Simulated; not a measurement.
# ScAl4: a trial structure relaxed, part 2 of 2

Aim: relax a trial structure of ScAl4 and see where it ends.

DFT PBE, scalar-relativistic, plane waves, PAW. Earlier steps stand in the parts before.

## (5) Relaxation on the finer mesh

The end of the coarse run is made exact in the group found at a tolerance of 0.06 Å and reduced to its primitive cell.

Contents of input.yaml:

```yaml
crystal:
  lattice:
    - [4.6868075512, -2.001277975, 0.0]
    - [4.6868075512, 2.001277975, 0.0]
    - [-4.6477753041, 0.0, 4.7333914022]
  atoms:
    - { symbol: Sc, position: [0.5, 0.5, 0.5] }
    - { symbol: Al, position: [0.9017652196, 0.9017652196, 0.0981370176] }
    - { symbol: Al, position: [0.6956872765, 0.6956872765, 0.2911478542] }
    - { symbol: Al, position: [0.3043127235, 0.3043127235, 0.7088521458] }
    - { symbol: Al, position: [0.0982347804, 0.0982347804, 0.9018629824] }
basis:
  ecutwfc: 420
kpoints:
  mp_grid: { grid: [12, 12, 8] }
hamiltonian:
  xc: pbe
scf:
  occupations: { method: gaussian, width: 0.1 }
output:
  forces: true
  stress: true
  eigenvalues: true
  write_density: true
  write_potential: true
  elf: true
  volumetric_format: npy
relax:
  adjacent_minimum: "off"
  f_tol: 0.01
  max_steps: 80
  cell: { stress_tol: 0.05 }
```

Command:

```
> dft run input.yaml --threads 1 --pin off --max-ram 2560MiB --backend cpu --events-out ev --progress --plain --runs-dir out
```

Standard output:

```text
Warning: RAYON_NUM_THREADS=1 ignored (pool sized by the plan → 1); use --threads N
Engine: dft, aarch64-unknown-linux-gnu
Pseudopotentials: kind: paw
Pseudopotential: Sc, paw, valence charge 11, recommended cutoff 420 eV (normal), Sc.paw
Pseudopotential: Al, paw, valence charge 3, recommended cutoff 420 eV (normal), Al.paw
Functional definition: PBE
  parameter kappa = 0.804
  parameter beta = 0.06672455060314922
  exchange = pbe_x(kappa = kappa, mu = beta*pi^2/3)
  correlation = pbe_c(beta = beta)
Crystal: 5 atoms, lattice volume = 88.795 Å³
Basis set: ecut = 420 eV, 1735 PW (Γ), exchange–correlation on 72×72×90 points (8 copies of the dense FFT grid, shifted against one another)
Bands: 17, of which v1, the nominal top of the filled ones, is band 12 counted from 1 (11 counted from 0)
Symmetry: 4 space group operations
Space group: C2/m (ITA 12), of the structure as read, at distance tolerance 4.5e-5 Å
k-points: 320 of 1152
Non-local potential: Sc, projectors of the file, l = 0: 3, l = 1: 2, l = 2: 3, l = 3: 1
Non-local potential: Al, projectors of the file, l = 0: 2, l = 1: 2, l = 2: 1
PAW form: soft (Blöchl's): semilocal exchange-correlation on the pseudo side does not see the compensation charge
PAW one-centre angular grid: Sc, 590 points (default); XC on 64 Gauss nodes
PAW one-centre angular grid: Al, 110 points (default); XC on 64 Gauss nodes
Initial density: superposition of atomic densities (neutral atoms: chi_scale 0, normalization atom), corrected by the library's trained network
Initial wavefunctions: pseudopotential atomic-orbital guess
Functional: x = pbe(κ = 0.804, μ = 0.2195149727645171), c = pbe(β = 0.06672455060314922)
SCF iter   1: F=—  HF=-4286.872585 eV  |F-HF|=—  |Δ(HF+E_count)|=         —  Δρ=2.27e-3  dr2=2.37e-3  ethr=1.77e-3  ⟨swp⟩=5.8  Hψ=31982  notcnv=0
preconditioner: auto → Kerker (q_TF=auto, 2.178 Å⁻¹)  [metal: Δε(μ)=0.006 eV  Ē_g=5.586 eV  σ=0.100 eV  W_gap=0.03  n_scr=16 (ndim 8)  ℏωp=15.3 eV  f_vac=0.000  D(μ)=2.64/eV (n_scr^D=16)]
SCF iter   2: F=—  HF=-4286.872632 eV  |F-HF|=—  |Δ(HF+E_count)|=   4.71e-5  Δρ=1.35e-3  dr2=7.97e-4  ethr=1.03e-5  ⟨swp⟩=1.0  Hψ=8005  notcnv=0  defer=1
SCF iter   3: F=—  HF=-4286.872842 eV  |F-HF|=—  |Δ(HF+E_count)|=   2.09e-4  Δρ=2.39e-4  dr2=4.69e-5  ethr=3.47e-6  ⟨swp⟩=1.0  Hψ=5254  notcnv=0  defer=1
SCF iter   4: F=—  HF=-4286.872835 eV  |F-HF|=—  |Δ(HF+E_count)|=   6.68e-6  Δρ=6.25e-5  dr2=4.77e-6  ethr=2.04e-7  ⟨swp⟩=2.0  Hψ=8559  notcnv=0  defer=1
SCF iter   5: F=—  HF=-4286.872835 eV  |F-HF|=—  |Δ(HF+E_count)|=   2.04e-7  Δρ=1.46e-5  dr2=3.57e-7  ethr=2.07e-8  ⟨swp⟩=2.1  Hψ=6584  notcnv=0  defer=1
SCF iter   6: F=-4286.872835 eV  HF=-4286.872835 eV  |F-HF|=6.75e-8  |Δ(HF+E_count)|=   4.05e-8  Δρ=6.20e-6  dr2=7.90e-8  ethr=4.35e-10  ⟨swp⟩=7.8  Hψ=27531  notcnv=0
SCF 1 converged in 6 iterations: F = -4286.872835 eV  dr2 = 7.90e-8
relax step   1: F+E_penalty+E_count = -4286.87283463 eV  Δ(F+E_penalty+E_count) = +0.000e0 eV  max|allowed force component| = 3.181e-2 eV/Å  Δτ_max = 0.0000 Å  P = -0.176 GPa  Ω = 88.795 Å³  (6 SCF iters, dr2 threshold 1.00e-7 eV, accepted)
Crystal: 5 atoms, lattice volume = 88.394 Å³
Basis set: ecut = 420 eV, 1727 PW (Γ), exchange–correlation on 72×72×90 points (8 copies of the dense FFT grid, shifted against one another)
Initial density: handed on by an earlier stage of this run
Initial wavefunctions: those handed on with the density
iter 1 solved again at ethr=3.09e-6 eV; its pass at ethr=3.10e-3 eV (dr2=7.10e-4 eV) is discarded
SCF iter   1: F=—  HF=-4286.875852 eV  |F-HF|=—  |Δ(HF+E_count)|=         —  Δρ=7.00e-4  dr2=7.80e-4  ethr=3.09e-6  ⟨swp⟩=2.0  Hψ=32065  notcnv=0
preconditioner: auto → Kerker (q_TF=auto, 2.180 Å⁻¹)  [metal: Δε(μ)=0.004 eV  Ē_g=5.593 eV  σ=0.100 eV  W_gap=0.02  n_scr=16 (ndim 8)  ℏωp=15.3 eV  f_vac=0.000  D(μ)=2.42/eV (n_scr^D=16)]
SCF iter   2: F=—  HF=-4286.875725 eV  |F-HF|=—  |Δ(HF+E_count)|=   1.27e-4  Δρ=4.04e-4  dr2=2.20e-4  ethr=3.09e-6  ⟨swp⟩=1.2  Hψ=5566  notcnv=0
SCF iter   3: F=—  HF=-4286.875670 eV  |F-HF|=—  |Δ(HF+E_count)|=   5.51e-5  Δρ=1.59e-4  dr2=3.94e-5  ethr=9.56e-7  ⟨swp⟩=2.7  Hψ=8477  notcnv=0
SCF iter   4: F=—  HF=-4286.875662 eV  |F-HF|=—  |Δ(HF+E_count)|=   7.63e-6  Δρ=2.60e-5  dr2=6.28e-7  ethr=1.71e-7  ⟨swp⟩=2.6  Hψ=8298  notcnv=0
SCF iter   5: F=-4286.875662 eV  HF=-4286.875662 eV  |F-HF|=1.71e-9  |Δ(HF+E_count)|=   1.22e-7  Δρ=3.71e-6  dr2=1.22e-8  ethr=2.17e-9  ⟨swp⟩=8.4  Hψ=33131  notcnv=0
SCF 2 converged in 5 iterations: F = -4286.875662 eV  dr2 = 1.22e-8
relax step   2: F+E_penalty+E_count = -4286.87566189 eV  Δ(F+E_penalty+E_count) = -2.827e-3 eV  max|allowed force component| = 2.148e-2 eV/Å  Δτ_max = 0.0122 Å  P = +0.138 GPa  Ω = 88.394 Å³  energy of the carried Pulay correction = +1.327e-4 eV  (5 SCF iters, dr2 threshold 5.00e-7 eV, accepted)
Crystal: 5 atoms, lattice volume = 88.567 Å³
iter 1 solved again at ethr=2.79e-6 eV; its pass at ethr=3.10e-3 eV (dr2=6.41e-4 eV) is discarded
SCF iter   1: F=—  HF=-4286.876179 eV  |F-HF|=—  |Δ(HF+E_count)|=         —  Δρ=4.63e-4  dr2=6.53e-4  ethr=2.79e-6  ⟨swp⟩=2.2  Hψ=31857  notcnv=0
preconditioner: auto → Kerker (q_TF=auto, 2.179 Å⁻¹)  [metal: Δε(μ)=0.004 eV  Ē_g=5.590 eV  σ=0.100 eV  W_gap=0.02  n_scr=16 (ndim 8)  ℏωp=15.3 eV  f_vac=0.000  D(μ)=2.40/eV (n_scr^D=16)]
SCF iter   2: F=—  HF=-4286.876066 eV  |F-HF|=—  |Δ(HF+E_count)|=   1.14e-4  Δρ=2.46e-4  dr2=1.76e-4  ethr=2.79e-6  ⟨swp⟩=1.0  Hψ=5485  notcnv=0
SCF iter   3: F=—  HF=-4286.876021 eV  |F-HF|=—  |Δ(HF+E_count)|=   4.47e-5  Δρ=1.14e-4  dr2=2.39e-5  ethr=7.67e-7  ⟨swp⟩=2.6  Hψ=7953  notcnv=0
SCF iter   4: F=—  HF=-4286.876008 eV  |F-HF|=—  |Δ(HF+E_count)|=   1.33e-5  Δρ=1.93e-5  dr2=3.09e-7  ethr=1.04e-7  ⟨swp⟩=2.7  Hψ=8528  notcnv=0
SCF iter   5: F=-4286.876008 eV  HF=-4286.876008 eV  |F-HF|=9.56e-9  |Δ(HF+E_count)|=   5.38e-8  Δρ=3.45e-6  dr2=1.72e-8  ethr=6.14e-10  ⟨swp⟩=8.2  Hψ=32334  notcnv=0
SCF 3 converged in 5 iterations: F = -4286.876008 eV  dr2 = 1.72e-8
relax step   3: F+E_penalty+E_count = -4286.87600757 eV  Δ(F+E_penalty+E_count) = -3.457e-4 eV  max|allowed force component| = 4.514e-3 eV/Å  Δτ_max = 0.0076 Å  P = -0.028 GPa  Ω = 88.567 Å³  energy of the carried Pulay correction = +7.556e-5 eV  (5 SCF iters, dr2 threshold 1.41e-7 eV, accepted)
Crystal: 5 atoms, lattice volume = 88.530 Å³
iter 1 solved again at ethr=3.90e-8 eV; its pass at ethr=3.10e-3 eV (dr2=8.96e-6 eV) is discarded
SCF iter   1: F=—  HF=-4286.876052 eV  |F-HF|=—  |Δ(HF+E_count)|=         —  Δρ=6.57e-5  dr2=8.98e-6  ethr=3.90e-8  ⟨swp⟩=2.0  Hψ=31778  notcnv=0
preconditioner: auto → Kerker (q_TF=auto, 2.179 Å⁻¹)  [metal: Δε(μ)=0.005 eV  Ē_g=5.589 eV  σ=0.100 eV  W_gap=0.03  n_scr=16 (ndim 8)  ℏωp=15.3 eV  f_vac=0.000  D(μ)=2.40/eV (n_scr^D=16)]
SCF iter   2: F=—  HF=-4286.876046 eV  |F-HF|=—  |Δ(HF+E_count)|=   5.17e-6  Δρ=3.46e-5  dr2=1.71e-6  ethr=3.90e-8  ⟨swp⟩=1.8  Hψ=5938  notcnv=0
SCF iter   3: F=—  HF=-4286.876042 eV  |F-HF|=—  |Δ(HF+E_count)|=   4.15e-6  Δρ=1.56e-5  dr2=4.23e-7  ethr=7.43e-9  ⟨swp⟩=2.1  Hψ=8785  notcnv=0
SCF iter   4: F=-4286.876042 eV  HF=-4286.876042 eV  |F-HF|=3.78e-9  |Δ(HF+E_count)|=   8.71e-8  Δρ=2.44e-6  dr2=7.15e-9  ethr=3.78e-11  ⟨swp⟩=5.2  Hψ=27563  notcnv=0
SCF 4 converged in 4 iterations: F = -4286.876042 eV  dr2 = 7.15e-9
relax step   4: F+E_penalty+E_count = -4286.87604219 eV  Δ(F+E_penalty+E_count) = -3.462e-5 eV  max|allowed force component| = 1.502e-3 eV/Å  Δτ_max = 0.0013 Å  P = +0.003 GPa  Ω = 88.530 Å³  energy of the carried Pulay correction = +8.771e-5 eV  (4 SCF iters, dr2 threshold 8.70e-9 eV, accepted)
Initial wavefunctions: pseudopotential atomic-orbital guess (no wavefunctions were taken with the density)
iter 1 solved again at ethr=8.56e-8 eV; its pass at ethr=3.10e-3 eV (dr2=1.97e-5 eV) is discarded
SCF iter   1: F=—  HF=-4286.875994 eV  |F-HF|=—  |Δ(HF+E_count)|=         —  Δρ=1.09e-5  dr2=1.67e-8  ethr=8.56e-8  ⟨swp⟩=2.6  Hψ=44292  notcnv=0
preconditioner: auto → Kerker (q_TF=auto, 2.179 Å⁻¹)  [metal: Δε(μ)=0.004 eV  Ē_g=5.590 eV  σ=0.100 eV  W_gap=0.03  n_scr=16 (ndim 8)  ℏωp=15.3 eV  f_vac=0.000  D(μ)=2.40/eV (n_scr^D=16)]
SCF iter   2: F=—  HF=-4286.875986 eV  |F-HF|=—  |Δ(HF+E_count)|=   8.32e-6  Δρ=5.72e-6  dr2=5.54e-9  ethr=7.27e-11  ⟨swp⟩=2.0  Hψ=8251  notcnv=0
SCF iter   3: F=—  HF=-4286.875986 eV  |F-HF|=—  |Δ(HF+E_count)|=   2.03e-8  Δρ=4.69e-7  dr2=2.00e-10  ethr=2.41e-11  ⟨swp⟩=2.1  Hψ=8529  notcnv=0
SCF iter   4: F=-4286.875986 eV  HF=-4286.875986 eV  |F-HF|=1.09e-11  |Δ(HF+E_count)|=  2.18e-11  Δρ=1.86e-7  dr2=3.26e-11  ethr=1.00e-12  ⟨swp⟩=5.9  Hψ=23833  notcnv=0
SCF 5 converged in 4 iterations: F = -4286.875986 eV  dr2 = 3.26e-11
relax step   5: F+E_penalty+E_count = -4286.87598559 eV  Δ(F+E_penalty+E_count) = +5.660e-5 eV  max|allowed force component| = 1.540e-3 eV/Å  Δτ_max = 0.0000 Å  P = +0.003 GPa  Ω = 88.530 Å³  stress off target by 2.54e-2 GPa  SCF on the basis re-selected at this cell (its energy is not comparable with the rows above)  (4 SCF iters)
basis re-selected at this cell: Δ(F+E_penalty+E_count) = +5.660e-5 eV, ΔP = -0.000 GPa vs the last step (what re-selecting the basis moved, of the pressure what is left beyond the Pulay correction that the steps carried, after the strain that the cell walked since its last selection, with what the two solves' SCF thresholds leave and, on support functions, any second-order correction that the steps lacked; it is no measure of the basis error at this ecutwfc). This SCF's stress stands 2.54e-2 GPa from its target on what of the cell is left free (relax.cell.stress_tol is 5.00e-2 GPa) and its largest allowed force component is 1.54e-3 eV/Å (relax.f_tol is 1.00e-2 eV/Å): within both
SCF converged after 4 iterations
Free energy (F): -4286.875986 eV
Harris-Foulkes:  -4286.875986 eV  (|F-HF|=1.09e-11)
Internal energy: -4286.863991 eV  (E = F + TS)
E sigma→0 (E₀):  -4286.869988 eV
Entropy (-TS):   -0.011995 eV (-2.399 meV/atom)
Fermi energy:    8.505868 eV
--- Per-component energies (eV) ---
  E_band       = -126.155408
  E_kinetic    = 352.847353
  E_local      = -1051.804890  (includes V_loc(G=0)·N_el)
  E_nonlocal   = 125.106907
  E_hartree    = 412.270073
  E_xc         = -263.497797
  E_vxc        = -245.332460  (∫ρ·V_xc dr)
  E_paw        = -2825.387834  (= ΣΔE_a)
  E_vpaw       = -131.512556  (= ΣTr[D̂ρ^β])
  E_aug_tail   = 0.000002  (compensation charges beyond the density's cutoff)
  E_ewald      = -1036.397804
  E_smearing   = -0.011995  (= −TS)
  E_closure    = 0.000000  (closes the sum)
  Σ components = -4286.875986   (vs F -4286.875986, Δ=0.00e0)
--- Forces (eV/Å), atoms counted from 1 ---
  atom   1  Sc     0.00000000     0.00000000     0.00000000
  atom   2  Al    -0.00154014     0.00000000     0.00002518
  atom   3  Al    -0.00011388     0.00000000    -0.00105827
  atom   4  Al     0.00011388    -0.00000000     0.00105827
  atom   5  Al     0.00154014    -0.00000000    -0.00002518
  max |Σ_I F_I| component: 5.76e-20 eV/Å
--- Stress (GPa, compression-positive) ---
        0.025407       0.000000       0.000490
        0.000000       0.004026      -0.000000
        0.000490      -0.000000      -0.021735
  P = ⅓ Tr σ = 0.0026 GPa (0.026 kbar)
--- Band table (eV; the first three rows and the last of 320) ---
  k-point 0: bands = ["-40.5960", "-19.2997", "-19.2986", "-19.2567", "-1.5360", "4.1659", "5.2173", "5.2429", "5.3192", "8.0572", "8.0712", "8.5743", "8.8423", "8.9937", "10.7235", "10.7259", "10.7559"]
  k-point 1: bands = ["-40.5960", "-19.2998", "-19.2991", "-19.2567", "-1.4314", "3.4425", "4.8786", "5.2934", "6.5509", "7.7660", "8.1547", "8.4375", "8.4799", "9.4336", "9.9868", "11.2240", "11.6458"]
  k-point 2: bands = ["-40.5960", "-19.3011", "-19.2992", "-19.2569", "-1.1237", "2.2836", "5.1220", "5.4437", "7.3811", "7.5793", "7.8780", "8.2494", "8.4051", "9.6269", "10.2265", "10.9682", "11.2134"]
  k-point 319: bands = ["-40.5959", "-19.3041", "-19.2983", "-19.2571", "-0.2545", "0.6951", "5.6878", "6.0107", "6.5195", "7.0469", "7.2786", "8.8471", "9.1288", "9.5074", "9.7223", "11.3590", "11.7521"]
--- Relaxed structure (4 steps of the walk, 4 accepted, 1 SCFs on fresh bases) ---
  F+E_penalty+E_count = -4286.87598559 eV   max|allowed force component| = 1.540e-3 eV/Å   (the final SCF, on the basis selected at the relaxed cell)
  cell:  # Å, volume = 88.5299 Å³
    - [4.692461566821901, -2.007222556076901, -0.02533918142247504]
    - [4.692461566821901, 2.007222556076901, -0.02533918142247504]
    - [-4.678973269039473, 1.656226010075121e-32, 4.724897063999629]
  atoms:
    - { symbol: Sc, position: [0.5, 0.5, 0.5] }
    - { symbol: Al, position: [0.9046754715647742, 0.9046754715647742, 0.10113379234167608] }
    - { symbol: Al, position: [0.6964819788359864, 0.6964819788359864, 0.2921049355406096] }
    - { symbol: Al, position: [0.30351802116401366, 0.30351802116401366, 0.7078950644593904] }
    - { symbol: Al, position: [0.09532452843522565, 0.09532452843522565, 0.898866207658324] }
```

Wall time 2.1 min (1 thread of Arm Neoverse V2, shared host); peak memory 0.64 GiB.

Relaxation path:

```
step  energy from step 1 (eV/cell)  largest force component (eV/Å)  pressure (GPa)  volume (Å³)
   1                        0.0000                          0.0318           -0.18        88.79
   2                       -0.0028                          0.0215            0.14        88.39
   3                       -0.0032                          0.0045           -0.03        88.57
   4                       -0.0032                          0.0015            0.00        88.53
   5                       -0.0032                          0.0015            0.00        88.53
```

Step 1 is the start. Step 5 repeats the geometry before it on a plane-wave basis chosen anew for that cell, so its energy need not be comparable with the rows above.

Lengths and angles in the start's conventional setting:

|  | before | after | change |
| --- | --- | --- | --- |
| a (Å) | 9.374 | 9.385 | +0.1 % |
| b (Å) | 4.003 | 4.014 | +0.3 % |
| c (Å) | 6.634 | 6.650 | +0.2 % |
| β (°) | 134.48 | 135.03 | +0.4 % |
| volume (Å³/atom) | 17.76 | 17.71 | -0.3 % |
| shortest distance (Å) | 2.864 | 2.867 | +0.1 % |
| space group (0.01 Å) | C2/m | C2/m | same |

Forces and stress were held to the start's 4 operations: a distortion of lower symmetry was not tested.

The maps below are laid out on this run's own conventional cell (a, b, c = 9.385, 4.014, 6.633 Å).

Density in a lattice plane of the grid's cell (edges 9.39 and 6.63 Å, at 0.000 of the third edge), which holds Sc and Al.

Ten even steps from '0' (0.07 e/Å³) to '9' (7.44 e/Å³):
```
000000000000000000000000
000000000000000000000000
000000000000000000000000
000000000000000000000000
022100000000000000000000
684000000000000000000001
981000000000000000000018
610000000000000000000048
000000000000000000000122
000000000000000000000000
000000000000000000000000
000000000000000000000000
000000000000000000000000
000000000000000000000000
```
Columns run along the first of these edges and rows up along the second, over one cell in 24 and 14 even steps from the bottom left corner. Atoms in the plane (fractional): Sc at (0.00, 0.50), Al at (0.80, 0.90), Al at (0.40, 0.71), Al at (0.60, 0.29), Al at (0.20, 0.10).

ELF in the same plane.

Values, 8 rows by 12 columns:
```
0.58 0.71 0.51 0.27 0.44 0.57 0.26 0.43 0.58 0.04 0.07 0.42
0.41 0.13 0.08 0.43 0.62 0.24 0.36 0.66 0.68 0.34 0.35 0.31
0.49 0.73 0.08 0.66 0.03 0.27 0.64 0.54 0.69 0.47 0.27 0.16
0.00 0.60 0.30 0.49 0.67 0.61 0.31 0.61 0.67 0.49 0.30 0.60
0.49 0.16 0.27 0.47 0.69 0.54 0.64 0.27 0.03 0.66 0.08 0.73
0.41 0.31 0.35 0.34 0.68 0.66 0.36 0.24 0.62 0.43 0.08 0.13
0.58 0.42 0.07 0.04 0.58 0.43 0.26 0.57 0.44 0.27 0.51 0.71
0.51 0.36 0.06 0.49 0.25 0.36 0.51 0.36 0.25 0.49 0.06 0.36
```
Columns run along the first of these edges and rows up along the second, over one cell in 12 and 8 even steps from the bottom left corner. Atoms in the plane (fractional): Sc at (0.00, 0.50), Al at (0.80, 0.90), Al at (0.40, 0.71), Al at (0.60, 0.29), Al at (0.20, 0.10).

Both are smooth fields of the valence electrons: close to the nuclei they are not physical.

Maxima of ELF outside the ion cores: 0.74 beside Al, off the lines to its neighbours, 1.1 Å from Al; 0.73 on the Al–Al line, 1.1 Å from Al.

## (6) What came out

What follows sums up all 2 parts. Changes of volume or cell count from the first structure of part 1.

| quantity | value |
| --- | --- |
| symmetry at the end (tolerance 0.05 Å) | space group I4/m (No. 87) |
| conventional cell | a = 6.641 Å, b = 6.641 Å, c = 4.014 Å, α = 90.00°, β = 90.00°, γ = 90.00° |
| volume | 17.71 Å³/atom |
| energy over the elements | -0.21 eV/atom |
| gap on the mesh | none (metal) |

**Reading.** It lies below the elements, which doesn't yet make it stable: competing phases were not computed in this session. No finished test with a distortion of lower symmetry is shown, so the end may be a saddle point. Other magnetic orders were not searched.
